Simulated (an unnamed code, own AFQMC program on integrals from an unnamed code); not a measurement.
# AlGeH2 (doublet): AFQMC on the coupled-cluster ladder at distance Ge1–Al2 = 5.609 Å, cc-pVDZ

How near does AFQMC come to the top of the ladder for AlGeH2 (doublet)?

Method: cc-pVDZ, frozen cores; program: unnamed code, Gaussian basis, and an in-house AFQMC program on its integrals; all values are calculated.

Plan: PBE (unrestricted); r2SCAN (unrestricted); PBE0 (unrestricted); B3LYP (unrestricted); wB97M-V (unrestricted); B2PLYP (unrestricted); CCSD(T) on UHF; CCSDT(Q) on UHF; Phaseless AFQMC, CISD trial on UHF; CCSD(T) on ROHF; CCSDT(Q) on ROHF; Phaseless AFQMC, CISD trial on ROHF.

3 further runs of the same task are left out: 1 for a known fault of the program, 2 that didn't finish.

## (1) The geometry

The geometry derives from a PBE0/def2-TZVP stationary point (not a proven minimum). One bond is set to the value named and the two fragments are kept rigid. No spin-orbit coupling is included. The filled d shell of Ge may be among the frozen orbitals whatever the setting's name suggests; the logs give the count.

4 atoms, charge 0, spin multiplicity 2.

Atoms are counted from 1 here; the program's logs count them from 0.

Bond lengths: Al2–H3 1.597 Å, Al2–H4 1.597 Å. Angles: H3–Al2–H4 118.8°.

## (2) PBE (unrestricted)

File in.yaml:

```yaml
crystal:
  periodic: [false, false, false]
  atoms:
    - {symbol: Ge, position_ang: [0.000000, 0.000000, 4.613289]}
    - {symbol: Al, position_ang: [0.000000, 0.000000, -0.995711]}
    - {symbol: H, position_ang: [0.000000, -1.374627, -1.808789]}
    - {symbol: H, position_ang: [0.000000, 1.374627, -1.808789]}
basis:
  gaussian: {orbitals: cc-pVDZ}
magnetization: {spin_polarized: true, initial_magnetization: 1}
hamiltonian: {xc: {name: PBE}}
output: {orbitals: {seedname: orbitals}}
```

Started as:

```sh
$ dft run in.yaml --threads 1 --pin off --events-out ev --progress --plain --max-ram 1382MiB
```

Output, cut to the lines that bear on the results:

```text
Functional definition: PBE
  name "PBE"
  cite "Perdew, Burke & Ernzerhof, Phys. Rev. Lett. 77, 3865 (1996) doi:10.1103/PhysRevLett.77.3865"
  parent pbe
[...]
595 factors; integrals over basis functions are off by at most 1.1e-3 eV
[...]
mean field -63129.95737042 eV, -2319.9831423409 hartree, gradient 2.2e-7 eV, S^2 1.711987; 19 other end points of the search recorded, 0 dependent functions left out
reference -63129.95741884 eV, -2319.9831441204 hartree; 24, 23 occupied and 31, 32 virtual orbitals, 595 factors
Total energy: -63129.95741884 eV, -2319.9831441204 hartree
```

Run time: 30 s. Hardware: 1 thread of Arm Neoverse V2, shared host.

From the report: ⟨S²⟩ of the determinant 1.712 (pure doublet: 0.75). The determinant is far from a pure spin state, so its energy mixes those of several spin states (harmless only where they are near-degenerate, as at dissociation).

## (3) r2SCAN (unrestricted)

Changes to in.yaml since step 2:

```diff
@@ -10,3 +10,2 @@
 magnetization: {spin_polarized: true, initial_magnetization: 1}
-hamiltonian: {xc: {name: PBE}}
-output: {orbitals: {seedname: orbitals}}
+hamiltonian: {xc: {name: r2SCAN}}
```

The command is unchanged.

Output, cut to the lines that bear on the results:

```text
Functional definition: r2SCAN
  name "r2SCAN"
  cite "Furness, Kaplan, Ning, Perdew & Sun, J. Phys. Chem. Lett. 11, 8208 (2020) doi:10.1021/acs.jpclett.0c02405"
  cite "Furness, Kaplan, Ning, Perdew & Sun, J. Phys. Chem. Lett. 11, 9248 (2020) doi:10.1021/acs.jpclett.0c03077"
  parent r2scan
[...]
595 factors; integrals over basis functions are off by at most 1.1e-3 eV
[...]
mean field -63141.26810033 eV, -2320.3988039983 hartree, gradient 2.1e-6 eV, S^2 1.736579; 17 other end points of the search recorded, 0 dependent functions left out
reference -63141.26811801 eV, -2320.3988046483 hartree; 24, 23 occupied and 31, 32 virtual orbitals, 595 factors
Total energy: -63141.26811801 eV, -2320.3988046483 hartree
```

Wall time 70 s (1 thread of Arm Neoverse V2, shared host).

From the report: ⟨S²⟩ of the determinant 1.737 (pure doublet: 0.75). The determinant is far from a pure spin state, so its energy mixes those of several spin states (harmless only where they are near-degenerate, as at dissociation).

## (4) PBE0 (unrestricted)

Changes to in.yaml since step 3:

```diff
@@ -10,2 +10,3 @@
 magnetization: {spin_polarized: true, initial_magnetization: 1}
-hamiltonian: {xc: {name: r2SCAN}}
+hamiltonian: {xc: {name: PBE0}}
+output: {orbitals: {seedname: orbitals}}
```

Launched as before.

Output, cut to the lines that bear on the results:

```text
Functional definition: PBE0
  name "PBE0"
  cite "Adamo & Barone, J. Chem. Phys. 110, 6158 (1999) doi:10.1063/1.478522"
  cite "Perdew, Burke & Ernzerhof, Phys. Rev. Lett. 77, 3865 (1996) doi:10.1103/PhysRevLett.77.3865"
  parent pbe
[...]
595 factors; integrals over basis functions are off by at most 1.1e-3 eV
[...]
mean field -63132.18280974 eV, -2320.0649257276 hartree, gradient 2.1e-6 eV, S^2 1.736431; 13 other end points of the search recorded, 0 dependent functions left out
reference -63132.18284609 eV, -2320.0649270633 hartree; 24, 23 occupied and 31, 32 virtual orbitals, 595 factors
Total energy: -63132.18284609 eV, -2320.0649270633 hartree
```

Wall time 34 s (1 thread of Arm Neoverse V2, shared host).

From the report: ⟨S²⟩ of the determinant 1.736 (pure doublet: 0.75). The determinant is far from a pure spin state, so its energy mixes those of several spin states (harmless only where they are near-degenerate, as at dissociation).

## (5) B3LYP (unrestricted)

Changes to in.yaml since step 4:

```diff
@@ -10,3 +10,2 @@
 magnetization: {spin_polarized: true, initial_magnetization: 1}
-hamiltonian: {xc: {name: PBE0}}
-output: {orbitals: {seedname: orbitals}}
+hamiltonian: {xc: {name: B3LYP}}
```

The command is unchanged.

Output, cut to the lines that bear on the results:

```text
Functional definition: B3LYP
  name "B3LYP"
  cite "Stephens, Devlin, Chabalowski & Frisch, J. Phys. Chem. 98, 11623 (1994) doi:10.1021/j100096a001"
  cite "Becke, Phys. Rev. A 38, 3098 (1988) doi:10.1103/PhysRevA.38.3098"
  cite "Lee, Yang & Parr, Phys. Rev. B 37, 785 (1988) doi:10.1103/PhysRevB.37.785"
  cite "Vosko, Wilk & Nusair, Can. J. Phys. 58, 1200 (1980) doi:10.1139/p80-159"
[...]
595 factors; integrals over basis functions are off by at most 1.1e-3 eV
[...]
mean field -63144.51626526 eV, -2320.5181718581 hartree, gradient 2.9e-6 eV, S^2 1.727519; 16 other end points of the search recorded, 0 dependent functions left out
reference -63144.51654465 eV, -2320.5181821254 hartree; 24, 23 occupied and 31, 32 virtual orbitals, 595 factors
Total energy: -63144.51654465 eV, -2320.5181821254 hartree
```

Run time: 30 s. Hardware: 1 thread of Arm Neoverse V2, shared host.

From the report: ⟨S²⟩ of the determinant 1.728 (pure doublet: 0.75). The determinant is far from a pure spin state, so its energy mixes those of several spin states (harmless only where they are near-degenerate, as at dissociation).

## (6) wB97M-V (unrestricted)

Changes to in.yaml since step 5:

```diff
@@ -10,2 +10,3 @@
 magnetization: {spin_polarized: true, initial_magnetization: 1}
-hamiltonian: {xc: {name: B3LYP}}
+hamiltonian: {xc: {name: wB97M-V}}
+output: {orbitals: {seedname: orbitals}}
```

The command is unchanged.

Output, cut to the lines that bear on the results:

```text
Functional definition: wB97M-V
  name "wB97M-V"
  cite "Mardirossian & Head-Gordon, J. Chem. Phys. 144, 214110 (2016) doi:10.1063/1.4952647"
  cite "Becke, J. Chem. Phys. 107, 8554 (1997) doi:10.1063/1.475007"
  cite "Vydrov & Van Voorhis, J. Chem. Phys. 133, 244103 (2010) doi:10.1063/1.3521275"
  # Of w^i u^j: cxij and so on, Table III.
[...]
  gx(w, u) = 1 - cx + cx01*u + cx10*w
[...]
595 factors; integrals over basis functions are off by at most 1.1e-3 eV
188 factors; integrals over basis functions are off by at most 1.9e-5 eV
[...]
mean field -63138.70119945 eV, -2320.3044721310 hartree, gradient 3.8e-6 eV, S^2 1.739650; 9 other end points of the search recorded, 0 dependent functions left out
reference -63138.70124960 eV, -2320.3044739739 hartree; 24, 23 occupied and 31, 32 virtual orbitals, 595 factors
Total energy: -63138.70124960 eV, -2320.3044739739 hartree
```

It took 86 s on 1 thread of Arm Neoverse V2, shared host; peak memory 0.27 GiB.

From the report: ⟨S²⟩ of the determinant 1.740 (pure doublet: 0.75). The determinant is far from a pure spin state, so its energy mixes those of several spin states (harmless only where they are near-degenerate, as at dissociation).

## (7) B2PLYP (unrestricted)

Changes to in.yaml since step 6:

```diff
@@ -10,3 +10,3 @@
 magnetization: {spin_polarized: true, initial_magnetization: 1}
-hamiltonian: {xc: {name: wB97M-V}}
-output: {orbitals: {seedname: orbitals}}
+hamiltonian: {xc: {name: B2PLYP}}
+correlation: {electrons: outside_noble_gas}
```

Launched as before.

Output, cut to the lines that bear on the results:

```text
Functional definition: B2PLYP
  name "B2PLYP"
  cite "Grimme, J. Chem. Phys. 124, 034108 (2006) doi:10.1063/1.2148954"
  cite "Becke, Phys. Rev. A 38, 3098 (1988) doi:10.1103/PhysRevA.38.3098"
  cite "Lee, Yang & Parr, Phys. Rev. B 37, 785 (1988) doi:10.1103/PhysRevB.37.785"
[...]
595 factors; integrals over basis functions are off by at most 1.1e-3 eV
[...]
mean field -63127.00356838 eV, -2319.8745921183 hartree, gradient 1.2e-10 eV, S^2 1.744834; 16 other end points of the search recorded, 0 dependent functions left out
19 core orbitals not correlated: weight in the atoms' cores, before any rotation towards them, 1.000 or more for the frozen orbitals, at most 0.000 for the correlated occupied ones
reference -63127.00374479 eV, -2319.8745986012 hartree; 5, 4 occupied and 31, 32 virtual orbitals, 595 factors
second order -3.32273101 eV of doubles, -0.00000000 eV of singles
Total energy: -63127.90088216 eV, -2319.9075677915 hartree
```

Wall time 39 s (1 thread of Arm Neoverse V2, shared host).

From the report: ⟨S²⟩ of the determinant 1.745 (pure doublet: 0.75). The determinant is far from a pure spin state, so its energy mixes those of several spin states (harmless only where they are near-degenerate, as at dissociation).

## (8) CCSD(T) on UHF

Changes to in.yaml since step 7:

```diff
@@ -10,3 +10,2 @@
 magnetization: {spin_polarized: true, initial_magnetization: 1}
-hamiltonian: {xc: {name: B2PLYP}}
-correlation: {electrons: outside_noble_gas}
+correlation: {method: ccsd_t, electrons: outside_noble_gas, hamiltonian_folder: ham}
```

Same command.

Output, cut to the lines that bear on the results:

```text
Functional definition: HF
  name "HF"
  cite "Fock, Z. Phys. 61, 126 (1930) doi:10.1007/BF01340294"
  parent pbe
[...]
595 factors; integrals over basis functions are off by at most 1.1e-3 eV
[...]
mean field -63084.64115508 eV, -2318.3178021435 hartree, gradient 2.1e-9 eV, S^2 1.762357; 43 other end points of the search recorded, 0 dependent functions left out
[...]
19 core orbitals not correlated: weight in the atoms' cores, before any rotation towards them, 1.000 or more for the frozen orbitals, at most 0.000 for the correlated occupied ones
reference -63084.64115508 eV, -2318.3178021435 hartree; 5, 4 occupied and 31, 32 virtual orbitals, 595 factors
second order -2.61413485 eV of doubles, -0.00000000 eV of singles
cycle   1  -3.57962300 eV  change   -3.6e-6 eV  update   2.1e-6
perturbative correction -0.04916550 eV, -0.0018067987 hartree
Total energy: -63088.26994357 eV, -2318.4511576610 hartree
```

It took 40 s on 1 thread of Arm Neoverse V2, shared host.

From the report: ⟨S²⟩ of the determinant 1.762 (pure doublet: 0.75); correlation -3.6288 eV; T1 0.012; largest double amplitude 0.09. The determinant is far from a pure spin state, so its energy mixes those of several spin states (harmless only where they are near-degenerate, as at dissociation).

This run also writes the integrals to the folder ham.

(Part 1 of 3 ends here.)
